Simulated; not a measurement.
# GaPHS (doublet): from a generated start to a stationary point

Aim: relax a generated start of GaPHS (doublet) and see which bonds hold.

Computed with an electronic-structure code, Gaussian basis. Level: UKS PBE0/def2-TZVP.

**1. Starting geometry**

4 atoms, charge 0, spin multiplicity 2.

Atoms are counted from 1 here; the program's logs count them from 0.

Bond lengths: Ga1–P2 2.434 Å, P2–S3 1.972 Å, P2–H4 1.450 Å. Angles: Ga1–P2–S3 174.4°, Ga1–P2–H4 80.8°, S3–P2–H4 104.8°.

As a file:

```xyz
4

Ga   -2.25006   -0.36522   -0.00262
P     0.18349   -0.30502    0.00020
S     2.15057   -0.44992   -0.00125
H    -0.08400    1.12016    0.00367
```

The start was built by rule and, where that kept it together, relaxed with GFN2-xTB. Sticks and bond lists go by distance. No spin-orbit coupling is included. 

**2. Relaxation**

in.yaml reads:

```yaml
crystal:
  periodic: [false, false, false]
  atoms:
    - {symbol: Ga, position_ang: [-2.250058, -0.365221, -0.002622]}
    - {symbol: P, position_ang: [0.183489, -0.305021, 0.000201]}
    - {symbol: S, position_ang: [2.150572, -0.449921, -0.001247]}
    - {symbol: H, position_ang: [-0.084003, 1.120163, 0.003668]}
basis:
  gaussian: {orbitals: def2-TZVP}
magnetization: {spin_polarized: true, initial_magnetization: 1}
hamiltonian: {xc: pbe0}
relax: {f_tol: 0.004, max_steps: 80}
```

Command:

```sh
> dft run in.yaml --threads 1 --pin off --events-out ev --progress --plain --max-ram 2176MiB
```

Output:

```text
Functional definition: PBE0
  name "PBE0"
  cite "Adamo & Barone, J. Chem. Phys. 110, 6158 (1999) doi:10.1063/1.478522"
  cite "Perdew, Burke & Ernzerhof, Phys. Rev. Lett. 77, 3865 (1996) doi:10.1103/PhysRevLett.77.3865"
  parent pbe
  parameter a = 0.25
  parameter kappa = 0.804
  parameter beta = 0.06672455060314922
  exchange = (1 - a)*pbe_x(kappa = kappa, mu = beta*pi^2/3) + a*exact_x
  correlation = pbe_c(beta = beta)
1010 factors; their error is unknown
mean field evaluation 1: about -72501.9066 eV, gradient 1.9e1 eV
mean field evaluation 2: about -72450.0957 eV, gradient 8.2e1 eV
mean field evaluation 4: about -72503.9961 eV, gradient 7.5e0 eV
mean field evaluation 8: about -72504.3525 eV, gradient 7.7e-2 eV
mean field evaluation 16: about -72504.5733 eV, gradient 2.4e-4 eV
mean field -72504.57331244 eV, -2664.4939238671 hartree, gradient 4.4e-5 eV, S^2 0.757998; 2 other end points of the search recorded, 0 dependent functions left out
the calculation of the forces begins
reference -72504.57333650 eV, -2664.4939247513 hartree; 32, 31 occupied and 96, 97 virtual orbitals, 1010 factors
relax step   1: F+E_penalty+E_count = -72504.57331244 eV  Δ(F+E_penalty+E_count) = +0.000e0 eV  max|allowed force component| = 4.858e-1 eV/Å  Δτ_max = 0.0000 Å  (46 SCF iters, accepted)
these checks for a lower state are left out or cut short: starts, cluster_reference, orbital_swaps, neighbouring_geometries, increment
1010 factors; their error is unknown
mean field -72504.60626998 eV, -2664.4951350345 hartree, gradient 1.6e-5 eV, S^2 0.757811; 0 other end points of the search recorded, 0 dependent functions left out
the calculation of the forces begins
reference -72504.60629392 eV, -2664.4951359142 hartree; 32, 31 occupied and 96, 97 virtual orbitals, 1010 factors
relax step   2: F+E_penalty+E_count = -72504.60626998 eV  Δ(F+E_penalty+E_count) = -3.296e-2 eV  max|allowed force component| = 2.422e-1 eV/Å  Δτ_max = 0.0719 Å  (39 SCF iters, accepted)
these checks for a lower state are left out or cut short: starts, cluster_reference, orbital_swaps, neighbouring_geometries, increment
1010 factors; their error is unknown
mean field evaluation 32: about -72504.3848 eV, gradient 1.4e0 eV
mean field -72504.61490963 eV, -2664.4954525359 hartree, gradient 2.3e-5 eV, S^2 0.757775; 0 other end points of the search recorded, 0 dependent functions left out
the calculation of the forces begins
reference -72504.61493362 eV, -2664.4954534174 hartree; 32, 31 occupied and 96, 97 virtual orbitals, 1010 factors
relax step   3: F+E_penalty+E_count = -72504.61490963 eV  Δ(F+E_penalty+E_count) = -8.640e-3 eV  max|allowed force component| = 1.665e-1 eV/Å  Δτ_max = 0.0435 Å  (37 SCF iters, accepted)
these checks for a lower state are left out or cut short: starts, cluster_reference, orbital_swaps, neighbouring_geometries, increment
1010 factors; their error is unknown
mean field -72504.62631938 eV, -2664.4958718364 hartree, gradient 1.4e-5 eV, S^2 0.757755; 0 other end points of the search recorded, 0 dependent functions left out
the calculation of the forces begins
reference -72504.62634360 eV, -2664.4958727263 hartree; 32, 31 occupied and 96, 97 virtual orbitals, 1010 factors
relax step   4: F+E_penalty+E_count = -72504.62631938 eV  Δ(F+E_penalty+E_count) = -1.141e-2 eV  max|allowed force component| = 3.290e-1 eV/Å  Δτ_max = 0.0730 Å  (39 SCF iters, accepted)
these checks for a lower state are left out or cut short: starts, cluster_reference, orbital_swaps, neighbouring_geometries, increment
1010 factors; their error is unknown
mean field -72504.65590490 eV, -2664.4969590842 hartree, gradient 1.9e-5 eV, S^2 0.757588; 0 other end points of the search recorded, 0 dependent functions left out
the calculation of the forces begins
reference -72504.65592962 eV, -2664.4969599927 hartree; 32, 31 occupied and 96, 97 virtual orbitals, 1010 factors
relax step   5: F+E_penalty+E_count = -72504.65590490 eV  Δ(F+E_penalty+E_count) = -2.959e-2 eV  max|allowed force component| = 4.516e-1 eV/Å  Δτ_max = 0.1951 Å  (44 SCF iters, accepted)
these checks for a lower state are left out or cut short: starts, cluster_reference, orbital_swaps, neighbouring_geometries, increment
1010 factors; their error is unknown
mean field -72504.66279350 eV, -2664.4972122356 hartree, gradient 2.5e-5 eV, S^2 0.757234; 0 other end points of the search recorded, 0 dependent functions left out
the calculation of the forces begins
reference -72504.66281867 eV, -2664.4972131604 hartree; 32, 31 occupied and 96, 97 virtual orbitals, 1010 factors
relax step   6: F+E_penalty+E_count = -72504.66279350 eV  Δ(F+E_penalty+E_count) = -6.889e-3 eV  max|allowed force component| = 7.105e-1 eV/Å  Δτ_max = 0.1987 Å  (44 SCF iters, accepted)
these checks for a lower state are left out or cut short: starts, cluster_reference, orbital_swaps, neighbouring_geometries, increment
1010 factors; their error is unknown
mean field evaluation 64: about -72504.6948 eV, gradient 1.0e-1 eV
mean field -72504.69486702 eV, -2664.4983909157 hartree, gradient 1.3e-5 eV, S^2 0.757141; 0 other end points of the search recorded, 0 dependent functions left out
the calculation of the forces begins
reference -72504.69489220 eV, -2664.4983918410 hartree; 32, 31 occupied and 96, 97 virtual orbitals, 1010 factors
relax step   7: F+E_penalty+E_count = -72504.69486702 eV  Δ(F+E_penalty+E_count) = -3.207e-2 eV  max|allowed force component| = 4.021e-1 eV/Å  Δτ_max = 0.0663 Å  (41 SCF iters, accepted)
these checks for a lower state are left out or cut short: starts, cluster_reference, orbital_swaps, neighbouring_geometries, increment
1010 factors; their error is unknown
mean field -72504.70054060 eV, -2664.4985994160 hartree, gradient 2.4e-5 eV, S^2 0.757102; 0 other end points of the search recorded, 0 dependent functions left out
the calculation of the forces begins
reference -72504.70056586 eV, -2664.4986003442 hartree; 32, 31 occupied and 96, 97 virtual orbitals, 1010 factors
relax step   8: F+E_penalty+E_count = -72504.70054060 eV  Δ(F+E_penalty+E_count) = -5.674e-3 eV  max|allowed force component| = 2.966e-1 eV/Å  Δτ_max = 0.0519 Å  (39 SCF iters, accepted)
these checks for a lower state are left out or cut short: starts, cluster_reference, orbital_swaps, neighbouring_geometries, increment
1010 factors; their error is unknown
mean field -72504.73373714 eV, -2664.4998193661 hartree, gradient 2.6e-5 eV, S^2 0.756977; 0 other end points of the search recorded, 0 dependent functions left out
the calculation of the forces begins
reference -72504.73376200 eV, -2664.4998202796 hartree; 32, 31 occupied and 96, 97 virtual orbitals, 1010 factors
relax step   9: F+E_penalty+E_count = -72504.73373714 eV  Δ(F+E_penalty+E_count) = -3.320e-2 eV  max|allowed force component| = 4.713e-1 eV/Å  Δτ_max = 0.1937 Å  (43 SCF iters, accepted)
these checks for a lower state are left out or cut short: starts, cluster_reference, orbital_swaps, neighbouring_geometries, increment
1010 factors; their error is unknown
mean field -72504.82349332 eV, -2664.5031178450 hartree, gradient 8.2e-5 eV, S^2 0.757571; 0 other end points of the search recorded, 0 dependent functions left out
the calculation of the forces begins
reference -72504.82351797 eV, -2664.5031187508 hartree; 32, 31 occupied and 96, 97 virtual orbitals, 1010 factors
relax step  10: F+E_penalty+E_count = -72504.82349332 eV  Δ(F+E_penalty+E_count) = -8.976e-2 eV  max|allowed force component| = 4.822e-1 eV/Å  Δτ_max = 0.1949 Å  (37 SCF iters, accepted)
these checks for a lower state are left out or cut short: starts, cluster_reference, orbital_swaps, neighbouring_geometries, increment
1010 factors; their error is unknown
mean field -72504.98642317 eV, -2664.5091054066 hartree, gradient 6.9e-5 eV, S^2 0.759100; 0 other end points of the search recorded, 0 dependent functions left out
the calculation of the forces begins
reference -72504.98644770 eV, -2664.5091063079 hartree; 32, 31 occupied and 96, 97 virtual orbitals, 1010 factors
relax step  11: F+E_penalty+E_count = -72504.98642317 eV  Δ(F+E_penalty+E_count) = -1.629e-1 eV  max|allowed force component| = 4.387e-1 eV/Å  Δτ_max = 0.1952 Å  (38 SCF iters, accepted)
these checks for a lower state are left out or cut short: starts, cluster_reference, orbital_swaps, neighbouring_geometries, increment
1010 factors; their error is unknown
mean field evaluation 96: about -72504.6063 eV, gradient 7.0e0 eV
mean field -72505.17218822 eV, -2664.5159321462 hartree, gradient 8.4e-5 eV, S^2 0.760810; 0 other end points of the search recorded, 0 dependent functions left out
the calculation of the forces begins
reference -72505.17221232 eV, -2664.5159330320 hartree; 32, 31 occupied and 96, 97 virtual orbitals, 1010 factors
relax step  12: F+E_penalty+E_count = -72505.17218822 eV  Δ(F+E_penalty+E_count) = -1.858e-1 eV  max|allowed force component| = 5.805e-1 eV/Å  Δτ_max = 0.1910 Å  (37 SCF iters, accepted)
these checks for a lower state are left out or cut short: starts, cluster_reference, orbital_swaps, neighbouring_geometries, increment
1010 factors; their error is unknown
mean field -72505.25802908 eV, -2664.5190867398 hartree, gradient 2.4e-5 eV, S^2 0.760256; 0 other end points of the search recorded, 0 dependent functions left out
the calculation of the forces begins
reference -72505.25805263 eV, -2664.5190876052 hartree; 32, 31 occupied and 96, 97 virtual orbitals, 1010 factors
relax step  13: F+E_penalty+E_count = -72505.25802908 eV  Δ(F+E_penalty+E_count) = -8.584e-2 eV  max|allowed force component| = 8.681e-1 eV/Å  Δτ_max = 0.1942 Å  (42 SCF iters, accepted)
these checks for a lower state are left out or cut short: starts, cluster_reference, orbital_swaps, neighbouring_geometries, increment
1010 factors; their error is unknown
mean field -72505.32621949 eV, -2664.5215926911 hartree, gradient 1.7e-5 eV, S^2 0.758889; 0 other end points of the search recorded, 0 dependent functions left out
the calculation of the forces begins
reference -72505.32624347 eV, -2664.5215935722 hartree; 32, 31 occupied and 96, 97 virtual orbitals, 1010 factors
relax step  14: F+E_penalty+E_count = -72505.32621949 eV  Δ(F+E_penalty+E_count) = -6.819e-2 eV  max|allowed force component| = 3.671e-1 eV/Å  Δτ_max = 0.2000 Å  (43 SCF iters, accepted)
these checks for a lower state are left out or cut short: starts, cluster_reference, orbital_swaps, neighbouring_geometries, increment
1010 factors; their error is unknown
mean field -72505.33516889 eV, -2664.5219215752 hartree, gradient 1.9e-5 eV, S^2 0.758182; 0 other end points of the search recorded, 0 dependent functions left out
the calculation of the forces begins
reference -72505.33519322 eV, -2664.5219224696 hartree; 32, 31 occupied and 96, 97 virtual orbitals, 1010 factors
relax step  15: F+E_penalty+E_count = -72505.33516889 eV  Δ(F+E_penalty+E_count) = -8.949e-3 eV  max|allowed force component| = 8.065e-1 eV/Å  Δτ_max = 0.1958 Å  (42 SCF iters, accepted)
these checks for a lower state are left out or cut short: starts, cluster_reference, orbital_swaps, neighbouring_geometries, increment
1010 factors; their error is unknown
mean field evaluation 128: about -72505.3584 eV, gradient 1.5e-1 eV
mean field -72505.35916378 eV, -2664.5228033714 hartree, gradient 1.1e-5 eV, S^2 0.758056; 0 other end points of the search recorded, 0 dependent functions left out
the calculation of the forces begins
reference -72505.35918807 eV, -2664.5228042640 hartree; 32, 31 occupied and 96, 97 virtual orbitals, 1010 factors
relax step  16: F+E_penalty+E_count = -72505.35916378 eV  Δ(F+E_penalty+E_count) = -2.399e-2 eV  max|allowed force component| = 4.789e-1 eV/Å  Δτ_max = 0.1070 Å  (38 SCF iters, accepted)
these checks for a lower state are left out or cut short: starts, cluster_reference, orbital_swaps, neighbouring_geometries, increment
1010 factors; their error is unknown
mean field -72505.38049521 eV, -2664.5235872870 hartree, gradient 2.4e-5 eV, S^2 0.758177; 0 other end points of the search recorded, 0 dependent functions left out
the calculation of the forces begins
reference -72505.38051940 eV, -2664.5235881759 hartree; 32, 31 occupied and 96, 97 virtual orbitals, 1010 factors
relax step  17: F+E_penalty+E_count = -72505.38049521 eV  Δ(F+E_penalty+E_count) = -2.133e-2 eV  max|allowed force component| = 6.933e-2 eV/Å  Δτ_max = 0.0525 Å  (38 SCF iters, accepted)
these checks for a lower state are left out or cut short: starts, cluster_reference, orbital_swaps, neighbouring_geometries, increment
1010 factors; their error is unknown
mean field -72505.38107022 eV, -2664.5236084181 hartree, gradient 8.6e-5 eV, S^2 0.758185; 0 other end points of the search recorded, 0 dependent functions left out
the calculation of the forces begins
reference -72505.38109441 eV, -2664.5236093070 hartree; 32, 31 occupied and 96, 97 virtual orbitals, 1010 factors
relax step  18: F+E_penalty+E_count = -72505.38107022 eV  Δ(F+E_penalty+E_count) = -5.750e-4 eV  max|allowed force component| = 1.401e-2 eV/Å  Δτ_max = 0.0150 Å  (36 SCF iters, accepted)
these checks for a lower state are left out or cut short: starts, cluster_reference, orbital_swaps, neighbouring_geometries, increment
1010 factors; their error is unknown
mean field -72505.38109612 eV, -2664.5236093701 hartree, gradient 1.1e-5 eV, S^2 0.758183; 0 other end points of the search recorded, 0 dependent functions left out
the calculation of the forces begins
reference -72505.38112031 eV, -2664.5236102588 hartree; 32, 31 occupied and 96, 97 virtual orbitals, 1010 factors
relax step  19: F+E_penalty+E_count = -72505.38109612 eV  Δ(F+E_penalty+E_count) = -2.591e-5 eV  max|allowed force component| = 4.105e-3 eV/Å  Δτ_max = 0.0031 Å  (32 SCF iters, accepted)
these checks for a lower state are left out or cut short: starts, cluster_reference, orbital_swaps, neighbouring_geometries, increment
1010 factors; their error is unknown
mean field -72505.38109666 eV, -2664.5236093898 hartree, gradient 1.6e-5 eV, S^2 0.758182; 0 other end points of the search recorded, 0 dependent functions left out
the calculation of the forces begins
reference -72505.38112084 eV, -2664.5236102785 hartree; 32, 31 occupied and 96, 97 virtual orbitals, 1010 factors
relax step  20: F+E_penalty+E_count = -72505.38109666 eV  Δ(F+E_penalty+E_count) = -5.355e-7 eV  max|allowed force component| = 1.342e-3 eV/Å  Δτ_max = 0.0003 Å  (28 SCF iters, accepted)
1010 factors; their error is unknown
mean field evaluation 160: about -72505.1404 eV, gradient 1.8e0 eV
mean field -72505.38109666 eV, -2664.5236093898 hartree, gradient 1.6e-5 eV, S^2 0.758182; 1 other end points of the search recorded, 0 dependent functions left out
the calculation of the forces begins
reference -72505.38112084 eV, -2664.5236102785 hartree; 32, 31 occupied and 96, 97 virtual orbitals, 1010 factors
Total energy: -72505.38112084 eV, -2664.5236102785 hartree
Atom 0 at    -1.409409    -1.494203    -0.217673 Å, force    -0.000177     0.000040    -0.000010 eV/Å
Atom 1 at    -0.136572     0.758376     0.449549 Å, force     0.000132    -0.001342     0.000151 eV/Å
Atom 2 at     0.924398    -0.956062     0.083848 Å, force    -0.000292     0.000912     0.000206 eV/Å
Atom 3 at     0.621583     1.691888    -0.315724 Å, force     0.000337     0.000390    -0.000348 eV/Å
Dipole moment:    -0.240721    -0.032303    -0.109335 e Å
```

It took 3.5 min on 1 thread of Arm Neoverse V1, shared host; peak memory 0.37 GiB.

Along the way:

| step | energy from step 1 (eV) | largest force component (eV/Å) |
| --- | --- | --- |
| 1 | 0.0000 | 0.4858 |
| 2 | -0.0330 | 0.2422 |
| 3 | -0.0416 | 0.1665 |
| 4 | -0.0530 | 0.3290 |
| 5 | -0.0826 | 0.4516 |
| 6 | -0.0895 | 0.7105 |
| 7 | -0.1216 | 0.4021 |
| 8 | -0.1272 | 0.2966 |
| 9 | -0.1604 | 0.4713 |
| 10 | -0.2502 | 0.4822 |
| 11 | -0.4131 | 0.4387 |
| 12 | -0.5989 | 0.5805 |
| 13 | -0.6847 | 0.8681 |
| 14 | -0.7529 | 0.3671 |
| 15 | -0.7619 | 0.8065 |
| 16 | -0.7859 | 0.4789 |
| 17 | -0.8072 | 0.0693 |
| 18 | -0.8078 | 0.0140 |
| 19 | -0.8078 | 0.0041 |
| 20 | -0.8078 | 0.0013 |

Distances of close pairs at the start and the end, largest changes first:

| bond | before (Å) | after (Å) | change (Å) |
| --- | --- | --- | --- |
| Ga1–S3 | 4.401 | 2.414 | -1.987 |
| Ga1–P2 | 2.434 | 2.672 | +0.238 |
| P2–S3 | 1.972 | 2.049 | +0.077 |
| P2–H4 | 1.450 | 1.425 | -0.025 |

Mulliken charges at the end point, from the report:

| atom | value (e) |
| --- | --- |
| Ga1 | 0.30 |
| P2 | -0.09 |
| S3 | -0.29 |
| H4 | 0.09 |

At the end: Bond lengths: Ga1–P2 2.672 Å, Ga1–S3 2.414 Å, P2–S3 2.049 Å, P2–H4 1.425 Å. Angles: P2–Ga1–S3 47.2°, Ga1–P2–S3 59.8°, Ga1–P2–H4 132.2°, S3–P2–H4 100.2°, Ga1–S3–P2 73.0°.

**3. Summary of results**

```
                  quantity           value
                     steps              20
             energy gained        0.808 eV
shift from the start (rms)         1.211 Å
              total energy  -72505.3811 eV
             dipole moment          1.28 D
                      ⟨S²⟩           0.758
```

By distance, Ga1–S3 formed. Ga1–S3 went from 4.401 to 2.414 Å. No vibrations were run, so this is a stationary point, not a proven minimum, and this spin need not be the ground state's.
